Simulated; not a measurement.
Molecular dynamics of Na3Li3Fe2P2C2O14

input.yaml

```yaml
accuracy: low
crystal:
  lattice:
    - [5.057374, 0.0, 0.0]
    - [0.070527, 6.78529, 0.0]
    - [0.427685, 0.124178, 8.657767]
  atoms:
    - { symbol: Na, position: [0.70640847, 0.98631458, 0.7208196] }
    - { symbol: Na, position: [0.72306966, 0.4921527, 0.7405739] }
    - { symbol: Na, position: [0.23634678, 0.43308635, 0.24154499] }
    - { symbol: Li, position: [0.19671398, 0.69423191, 0.90827396] }
    - { symbol: Li, position: [0.21738213, 0.032007, 0.2781397] }
    - { symbol: Li, position: [0.77735283, 0.21821833, 0.09794911] }
    - { symbol: Fe, position: [0.21439036, 0.2312548, 0.64384177], spin: 2.5 }
    - { symbol: Fe, position: [0.77197109, 0.74321658, 0.33514703], spin: 2.5 }
    - { symbol: P, position: [0.3044029, 0.74185209, 0.59194971] }
    - { symbol: P, position: [0.71844004, 0.25944638, 0.3849607] }
    - { symbol: C, position: [0.2579907, 0.23080484, 0.96585284] }
    - { symbol: C, position: [0.71562784, 0.75459348, 0.04262074] }
    - { symbol: O, position: [0.66830343, 0.75781991, 0.91264094] }
    - { symbol: O, position: [0.02486828, 0.22041384, 0.92234285] }
    - { symbol: O, position: [0.48208081, 0.238309, 0.85271471] }
    - { symbol: O, position: [0.18975995, 0.89358466, 0.72086697] }
    - { symbol: O, position: [0.20408856, 0.55759605, 0.69455363] }
    - { symbol: O, position: [0.59692445, 0.74745408, 0.56255052] }
    - { symbol: O, position: [0.85219196, 0.25980401, 0.53397829] }
    - { symbol: O, position: [0.15848941, 0.76110681, 0.43333828] }
    - { symbol: O, position: [0.41481051, 0.19262488, 0.43372313] }
    - { symbol: O, position: [0.75290165, 0.4415113, 0.28419693] }
    - { symbol: O, position: [0.82702785, 0.06533834, 0.28858596] }
    - { symbol: O, position: [0.53127116, 0.7666401, 0.16043646] }
    - { symbol: O, position: [0.95822528, 0.76196445, 0.08356792] }
    - { symbol: O, position: [0.33149269, 0.20868497, 0.1001875] }
magnetization:
  spin_polarized: true
basis:
  ecutwfc: 420.0
kpoints:
  mp_grid: { grid: [2, 2, 1] }
hamiltonian:
  xc: pbe
scf:
  occupations: { method: fermi_dirac, width: 0.05 }
  lower_state_search: "off"
md:
  timestep: 1
  n_steps: 120
  ensemble: nvt_langevin
  temperature: 2400.0
  initial_velocities: maxwell_boltzmann
  seed: 679284
  friction: 0.02
```

Command:

```bash
$ dft run input.yaml --threads 2 --pin off --max-ram 5120MiB --backend cpu --events-out ev --progress --plain --runs-dir out
```

It goes on from the last frame of an earlier run, with new velocities.

Output, in part (step lines):

```
md step     0: t =     0.00 fs  T =  2307.7 K  F+E_penalty+E_count = -24001.80190601 eV  E_kin = 7.755600 eV  (42 SCF iters)
md step     1: t =     1.00 fs  T =  2331.5 K  F+E_penalty+E_count = -24001.72012921 eV  E_kin = 7.835745 eV  (16 SCF iters)
md step     2: t =     2.00 fs  T =  2277.5 K  F+E_penalty+E_count = -24001.71048936 eV  E_kin = 7.654163 eV  (17 SCF iters)
md step     3: t =     3.00 fs  T =  2257.8 K  F+E_penalty+E_count = -24001.71263716 eV  E_kin = 7.587803 eV  (17 SCF iters)
md step     4: t =     4.00 fs  T =  2094.5 K  F+E_penalty+E_count = -24001.67842381 eV  E_kin = 7.039243 eV  (17 SCF iters)
md step     5: t =     5.00 fs  T =  2254.6 K  F+E_penalty+E_count = -24001.63927355 eV  E_kin = 7.577028 eV  (18 SCF iters)
md step     6: t =     6.00 fs  T =  2330.8 K  F+E_penalty+E_count = -24001.61618149 eV  E_kin = 7.833262 eV  (17 SCF iters)
md step     7: t =     7.00 fs  T =  2348.0 K  F+E_penalty+E_count = -24001.60798904 eV  E_kin = 7.891122 eV  (19 SCF iters)
[... lines left out ...]
md step   120: t =   120.00 fs  T =  1758.1 K  F+E_penalty+E_count = -23997.68713143 eV  E_kin = 5.908501 eV  (14 SCF iters)
```

The steps, from the saved trajectory:

| time (fs) | T (K) | potential energy less start (eV) |
| --- | --- | --- |
| 0 | 2308 | 0.000 |
| 4 | 2095 | 0.123 |
| 8 | 2419 | 0.216 |
| 12 | 2102 | 0.998 |
| 16 | 1769 | 2.159 |
| 20 | 1952 | 2.038 |
| 24 | 2319 | 1.619 |
| 28 | 2036 | 2.294 |
| 32 | 1869 | 3.156 |
| 36 | 2203 | 2.952 |
| 40 | 2378 | 3.164 |
| 44 | 2145 | 3.532 |
| 48 | 2147 | 3.179 |
| 52 | 2167 | 3.397 |
| 56 | 2242 | 4.166 |
| 60 | 2158 | 4.213 |
| 64 | 2186 | 3.335 |
| 68 | 2257 | 3.219 |
| 72 | 2095 | 3.002 |
| 76 | 2485 | 2.796 |
| 80 | 2644 | 2.431 |
| 84 | 2827 | 2.017 |
| 88 | 2609 | 2.619 |
| 92 | 2196 | 4.215 |
| 96 | 2209 | 4.485 |
| 100 | 2383 | 3.578 |
| 104 | 2232 | 3.676 |
| 108 | 1965 | 4.277 |
| 112 | 1895 | 4.016 |
| 116 | 1969 | 3.545 |
| 120 | 1758 | 4.115 |

The run went to its last step. A run of 0.12 ps of so small a system gives no equilibrium averages. No Hubbard correction was used and the magnetic state wasn't searched. Limits of this set-up: coarse k mesh, low accuracy level.

Mean squared displacements from the first frame to the last, about the centre of mass: Na 0.57 Å², Li 0.99 Å², Fe 0.05 Å², P 0.19 Å², C 0.22 Å², O 0.50 Å².

Last frame:

```xyz
26
Lattice="5.0574 0.0000 0.0000 0.0705 6.7853 0.0000 0.4277 0.1242 8.6578" Properties=species:S:1:pos:R:3
Na 3.712 6.621 5.871
Na 4.410 3.439 6.428
Na 1.395 4.117 2.091
Li 1.397 6.100 7.856
Li 1.145 0.488 2.674
Li 4.699 0.817 0.327
Fe 1.364 1.606 5.729
Fe 4.022 4.880 3.070
P 1.580 4.764 5.033
P 3.937 1.741 3.735
C 2.344 1.588 8.462
C 3.752 5.364 0.209
O 4.856 5.206 7.795
O 1.207 1.560 7.516
O 3.345 1.691 7.845
O 1.436 6.154 5.886
O 1.403 3.665 6.034
O 2.918 4.783 4.529
O 4.532 2.090 5.184
O 0.721 4.993 3.822
O 2.440 1.486 4.120
O 4.225 2.760 2.557
O 4.417 0.498 2.944
O 2.368 5.440 0.183
O 4.161 5.905 1.211
O 1.622 1.355 1.108
```

Run time: 25 min on 2 threads of Arm Neoverse V2 (shared host), peak memory 0.88 GiB.
